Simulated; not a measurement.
# CH6SeSi2: one molecule under many settings, part 2 of 2

Gaussian basis; the settings change from run to run. Earlier steps stand in the parts before.

**6. revPBE/cc-pVTZ**

Set apart from the defaults: charge +1, multiplicity 2, D3(BJ) with three-body dispersion, the search for lower states set to light.

in.yaml

```yaml
crystal:
  periodic: [false, false, false]
  atoms:
    - {symbol: C, position_ang: [-0.564248, 0.431492, -0.592477]}
    - {symbol: Si, position_ang: [-0.247743, -1.386782, -0.226904]}
    - {symbol: Se, position_ang: [1.334002, -1.023925, 1.394416]}
    - {symbol: Si, position_ang: [0.688111, 1.053348, 0.666434]}
    - {symbol: H, position_ang: [-0.323042, 0.714531, -1.618356]}
    - {symbol: H, position_ang: [-1.586539, 0.742471, -0.370883]}
    - {symbol: H, position_ang: [0.298715, -2.149306, -1.379377]}
    - {symbol: H, position_ang: [-1.431080, -2.114894, 0.300188]}
    - {symbol: H, position_ang: [0.096836, 1.869132, 1.758750]}
    - {symbol: H, position_ang: [1.818286, 1.812733, 0.071208]}
basis:
  gaussian: {orbitals: cc-pVTZ}
total_charge: 1
magnetization: {spin_polarized: true, initial_magnetization: 1}
hamiltonian: {xc: {name: revPBE}, dispersion: d3bjatm}
scf: {lower_state_search: light}
output: {forces: true}
```

On the command line:

```bash
dft run in.yaml --threads 4 --pin off --events-out ev --progress --plain --max-ram 10444MiB
```

Standard output, shortened:

```text
Functional definition: revPBE
  name "revPBE"
  cite "Zhang & Yang, Phys. Rev. Lett. 80, 890 (1998) doi:10.1103/PhysRevLett.80.890"
  cite "Perdew, Burke & Ernzerhof, Phys. Rev. Lett. 77, 3865 (1996) doi:10.1103/PhysRevLett.77.3865"
[...]
1454 factors; their error is unknown
[...]
mean field -82225.62521114 eV, -3021.7359919790 hartree, gradient 1.5e-5 eV, S^2 0.753472; 2 other end points of the search recorded, 0 dependent functions left out
[...]
reference -82225.62526749 eV, -3021.7359940497 hartree; 37, 36 occupied and 188, 189 virtual orbitals, 1454 factors
Total energy: -82226.31815872 eV, -3021.7614573327 hartree
Atom 0 at    -0.564248     0.431492    -0.592477 Å, force     0.136295    -0.104832     0.143867 eV/Å
Atom 1 at    -0.247743    -1.386782    -0.226904 Å, force    -1.231063     0.010616    -1.262103 eV/Å
Atom 2 at     1.334002    -1.023925     1.394416 Å, force     1.070819    -0.822205     1.123701 eV/Å
Atom 3 at     0.688111     1.053348     0.666434 Å, force    -0.678085     1.452521    -0.734421 eV/Å
Atom 4 at    -0.323042     0.714531    -1.618356 Å, force     0.084509     0.038662    -0.194010 eV/Å
Atom 5 at    -1.586539     0.742471    -0.370883 Å, force    -0.195786     0.045769     0.079970 eV/Å
Atom 6 at     0.298715    -2.149306    -1.379377 Å, force     0.388643    -0.197927     0.003098 eV/Å
Atom 7 at    -1.431080    -2.114894     0.300188 Å, force    -0.011631    -0.189760     0.390062 eV/Å
Atom 8 at     0.096836     1.869132     1.758750 Å, force     0.019164    -0.109478     0.419456 eV/Å
Atom 9 at     1.818286     1.812733     0.071208 Å, force     0.417136    -0.123367     0.030380 eV/Å
Dipole moment:    -0.219116     0.168532    -0.230794 e Å
```

Wall time 6.5 s (4 threads of AMD EPYC 7B13, shared host); peak memory 0.44 GiB.

Largest force 1.763 eV/Å, ⟨S²⟩ 0.753.

**7. RPBE/aug-cc-pVDZ**

Options: D4 dispersion.

in.yaml, as its differences from that of step 6:

```diff
@@ -14,7 +14,3 @@
 basis:
-  gaussian: {orbitals: cc-pVTZ}
-total_charge: 1
-magnetization: {spin_polarized: true, initial_magnetization: 1}
-hamiltonian: {xc: {name: revPBE}, dispersion: d3bjatm}
-scf: {lower_state_search: light}
-output: {forces: true}
+  gaussian: {orbitals: aug-cc-pVDZ}
+hamiltonian: {xc: {name: RPBE}, dispersion: d4}
```

Same command.

Standard output:

```text
Functional definition: RPBE
  name "RPBE"
  cite "Hammer, Hansen & Nørskov, Phys. Rev. B 59, 7413 (1999) doi:10.1103/PhysRevB.59.7413"
  cite "Perdew, Burke & Ernzerhof, Phys. Rev. Lett. 77, 3865 (1996) doi:10.1103/PhysRevLett.77.3865"
  parameter kappa = 0.804
  parameter beta = 0.06672455060314922
  exchange = rpbe_x(kappa = kappa, mu = beta*pi^2/3)
  correlation = pbe_c(beta = beta)
1719 factors; their error is unknown
mean field evaluation 1: about -82224.2637 eV, gradient 6.5e1 eV
mean field evaluation 2: about -82194.4613 eV, gradient 1.1e2 eV
mean field evaluation 4: about -82234.9000 eV, gradient 1.1e1 eV
mean field evaluation 8: about -82235.3246 eV, gradient 2.0e-1 eV
mean field evaluation 16: about -82235.2442 eV, gradient 1.5e-4 eV
mean field -82235.24423297 eV, -3022.0894845112 hartree, gradient 4.2e-5 eV, S^2 0.000000; 0 other end points of the search recorded, 0 dependent functions left out
reference -82235.24434149 eV, -3022.0894884992 hartree; 37, 37 occupied and 130, 130 virtual orbitals, 1719 factors
Total energy: -82236.20771217 eV, -3022.1248917184 hartree
```

It took 3.1 s on 4 threads of AMD EPYC 7B13, shared host; peak memory 0.29 GiB.

**8. wPBEh/cc-pVTZ-DK**

This run has a grid of angular degree 23, high accuracy.

in.yaml, as its differences from that of step 7:

```diff
@@ -14,3 +14,4 @@
 basis:
-  gaussian: {orbitals: aug-cc-pVDZ}
-hamiltonian: {xc: {name: RPBE}, dispersion: d4}
+  gaussian: {orbitals: cc-pVTZ-DK, final_grid: {core_spheres: 8, valence_spheres: 7, degree: 23}}
+hamiltonian: {xc: {name: wPBEh}}
+accuracy: high
```

Same command.

Standard output, shortened:

```text
Functional definition: wPBEh
  name "wPBEh"
  cite "Heyd, Scuseria & Ernzerhof, J. Chem. Phys. 118, 8207 (2003) doi:10.1063/1.1564060"
  cite "Krukau, Vydrov, Izmaylov & Scuseria, J. Chem. Phys. 125, 224106 (2006) doi:10.1063/1.2404663"
  cite "Heyd & Scuseria, J. Chem. Phys. 120, 7274 (2004) doi:10.1063/1.1668634"
  cite "Ernzerhof & Perdew, J. Chem. Phys. 109, 3313 (1998) doi:10.1063/1.476928"
  cite "Perdew, Burke & Ernzerhof, Phys. Rev. Lett. 77, 3865 (1996) doi:10.1103/PhysRevLett.77.3865"
  parent pbe
[...]
3918 factors; integrals over basis functions are off by at most 4.3e-9 eV
119 factors; integrals over basis functions are off by at most 1.0e-9 eV
[...]
mean field -83032.16018865 eV, -3051.3756057132 hartree, gradient 8.1e-8 eV, S^2 0.000000; 0 other end points of the search recorded, 0 dependent functions left out
reference -83032.16019302 eV, -3051.3756058739 hartree; 37, 37 occupied and 188, 188 virtual orbitals, 3918 factors
Total energy: -83032.16019302 eV, -3051.3756058739 hartree
Relativity: scalar
```

Wall time 12 s (4 threads of AMD EPYC 7B13, shared host); peak memory 1.6 GiB.

**9. PBE0/aug-cc-pVDZ**

Set apart from the defaults: atoms shaken by 0.08 Å, D3(BJ) with three-body dispersion, high accuracy, the search for lower states set to full.

in.yaml

```yaml
crystal:
  periodic: [false, false, false]
  atoms:
    - {symbol: C, position_ang: [-0.605496, 0.514233, -0.563146]}
    - {symbol: Si, position_ang: [-0.266116, -1.384136, -0.355175]}
    - {symbol: Se, position_ang: [1.295762, -0.979832, 1.459635]}
    - {symbol: Si, position_ang: [0.706741, 0.940258, 0.705029]}
    - {symbol: H, position_ang: [-0.278713, 0.714266, -1.618036]}
    - {symbol: H, position_ang: [-1.561594, 0.721691, -0.333741]}
    - {symbol: H, position_ang: [0.091208, -2.244177, -1.281998]}
    - {symbol: H, position_ang: [-1.408820, -2.217657, 0.274835]}
    - {symbol: H, position_ang: [0.035905, 1.843657, 1.702357]}
    - {symbol: H, position_ang: [1.800165, 1.820722, -0.083210]}
basis:
  gaussian: {orbitals: aug-cc-pVDZ}
hamiltonian: {xc: {name: PBE0}, dispersion: d3bjatm}
accuracy: high
scf: {lower_state_search: full}
```

Launched as before.

Standard output:

```text
Functional definition: PBE0
  name "PBE0"
  cite "Adamo & Barone, J. Chem. Phys. 110, 6158 (1999) doi:10.1063/1.478522"
  cite "Perdew, Burke & Ernzerhof, Phys. Rev. Lett. 77, 3865 (1996) doi:10.1103/PhysRevLett.77.3865"
  parent pbe
  parameter a = 0.25
  parameter kappa = 0.804
  parameter beta = 0.06672455060314922
  exchange = (1 - a)*pbe_x(kappa = kappa, mu = beta*pi^2/3) + a*exact_x
  correlation = pbe_c(beta = beta)
3281 factors; integrals over basis functions are off by at most 4.6e-9 eV
mean field evaluation 1: about -82216.1602 eV, gradient 5.4e1 eV
mean field evaluation 2: about -82216.2885 eV, gradient 5.4e1 eV
mean field evaluation 4: about -82223.2977 eV, gradient 7.4e0 eV
mean field evaluation 8: about -82223.4896 eV, gradient 7.1e-1 eV
mean field evaluation 16: about -82223.4914 eV, gradient 1.2e-4 eV
mean field -82223.49144517 eV, -3021.6575775258 hartree, gradient 5.7e-8 eV, S^2 0.000000; 0 other end points of the search recorded, 0 dependent functions left out
reference -82223.49145352 eV, -3021.6575778327 hartree; 37, 37 occupied and 130, 130 virtual orbitals, 3281 factors
Total energy: -82223.76250239 eV, -3021.6675386948 hartree
```

It took 8 s on 4 threads of AMD EPYC 7B13, shared host; peak memory 1 GiB.

**10. PBEsol/cc-pVTZ-DK**

This run has D3(BJ) dispersion.

in.yaml

```yaml
crystal:
  periodic: [false, false, false]
  atoms:
    - {symbol: C, position_ang: [-0.564248, 0.431492, -0.592477]}
    - {symbol: Si, position_ang: [-0.247743, -1.386782, -0.226904]}
    - {symbol: Se, position_ang: [1.334002, -1.023925, 1.394416]}
    - {symbol: Si, position_ang: [0.688111, 1.053348, 0.666434]}
    - {symbol: H, position_ang: [-0.323042, 0.714531, -1.618356]}
    - {symbol: H, position_ang: [-1.586539, 0.742471, -0.370883]}
    - {symbol: H, position_ang: [0.298715, -2.149306, -1.379377]}
    - {symbol: H, position_ang: [-1.431080, -2.114894, 0.300188]}
    - {symbol: H, position_ang: [0.096836, 1.869132, 1.758750]}
    - {symbol: H, position_ang: [1.818286, 1.812733, 0.071208]}
basis:
  gaussian: {orbitals: cc-pVTZ-DK}
hamiltonian: {xc: {name: PBEsol}, dispersion: d3bj}
output: {forces: true}
```

Launched as before.

Standard output, shortened:

```text
Functional definition: PBEsol
  name "PBEsol"
  cite "Perdew et al., Phys. Rev. Lett. 100, 136406 (2008) doi:10.1103/PhysRevLett.100.136406"
  cite "Perdew, Burke & Ernzerhof, Phys. Rev. Lett. 77, 3865 (1996) doi:10.1103/PhysRevLett.77.3865"
  parent pbesol
[...]
1439 factors; their error is unknown
[...]
mean field -82947.62401225 eV, -3048.2689585313 hartree, gradient 3.2e-5 eV, S^2 0.000000; 0 other end points of the search recorded, 0 dependent functions left out
[...]
reference -82947.62405471 eV, -3048.2689600916 hartree; 37, 37 occupied and 188, 188 virtual orbitals, 1439 factors
Total energy: -82947.75479135 eV, -3048.2737645746 hartree
Relativity: scalar
Atom 0 at    -0.564248     0.431492    -0.592477 Å, force     0.061634    -0.046774     0.063476 eV/Å
Atom 1 at    -0.247743    -1.386782    -0.226904 Å, force     0.068988     0.110221     0.068363 eV/Å
Atom 2 at     1.334002    -1.023925     1.394416 Å, force     0.130095    -0.100390     0.137521 eV/Å
Atom 3 at     0.688111     1.053348     0.666434 Å, force    -0.027957    -0.142143    -0.024087 eV/Å
Atom 4 at    -0.323042     0.714531    -1.618356 Å, force     0.058982     0.079558    -0.279013 eV/Å
Atom 5 at    -1.586539     0.742471    -0.370883 Å, force    -0.277466     0.086890     0.053254 eV/Å
Atom 6 at     0.298715    -2.149306    -1.379377 Å, force     0.099774    -0.141669    -0.209963 eV/Å
Atom 7 at    -1.431080    -2.114894     0.300188 Å, force    -0.215619    -0.135512     0.096458 eV/Å
Atom 8 at     0.096836     1.869132     1.758750 Å, force    -0.106064     0.150033     0.200971 eV/Å
Atom 9 at     1.818286     1.812733     0.071208 Å, force     0.207634     0.139786    -0.106980 eV/Å
Dipole moment:    -0.241946     0.185180    -0.252358 e Å
```

Run time: 2.5 s. Hardware: 4 threads of AMD EPYC 7B13, shared host; peak memory 0.34 GiB.

Largest force 0.296 eV/Å, dipole 1.90 D.

**11. All runs side by side**

```tsv
level	charge	multiplicity	geometry	functions	energy (eV)	time
PBEsol/def2-SVP	0	1	relaxed	112	-82129.654	0.95 s
r2SCANh/6-31G	0	3	relaxed	76	-82219.980	12 s
B97/def2-TZVPD	0	1	relaxed	234	-82236.660	7 s
revPBE0/6-31G	1	2	shaken	76	-82211.313	2.7 s
revPBE/cc-pVTZ	1	2	relaxed	225	-82226.318	6.5 s
RPBE/aug-cc-pVDZ	0	1	relaxed	167	-82236.208	3.1 s
wPBEh/cc-pVTZ-DK	0	1	relaxed	225	-83032.160	12 s
PBE0/aug-cc-pVDZ	0	1	shaken	167	-82223.763	8 s
PBEsol/cc-pVTZ-DK	0	1	relaxed	225	-82947.755	2.5 s
```

**12. Summary of results**

This closing draws on all 2 parts.

| quantity | value |
| --- | --- |
| runs | 9 |
| quickest | PBEsol/def2-SVP, 0.95 s |
| slowest | wPBEh/cc-pVTZ-DK, 12 s |
| spread of total energies, same state and geometry | 902.5 eV |
| dipole, same state and geometry | 1.90 to 2.01 D |

wPBEh/cc-pVTZ-DK took 12 times as long as PBEsol/def2-SVP. The jobs differ in tasks and options as well as level. Total energies at one charge and spin differ by 903 eV between levels, so only differences within one level mean anything. Some of these runs are scalar-relativistic and others not, which shifts the totals of all-electron atoms past neon by several eV an atom and more; core potentials, where a basis has them, take the core out of the total altogether. At the PBE0-D4/def2-TZVP geometry and in the same state, the sound runs without point charges leave forces up to 0.66 eV/Å (PBEsol/def2-SVP). At that geometry and state the dipole changes by 6 % between the lowest and highest value.
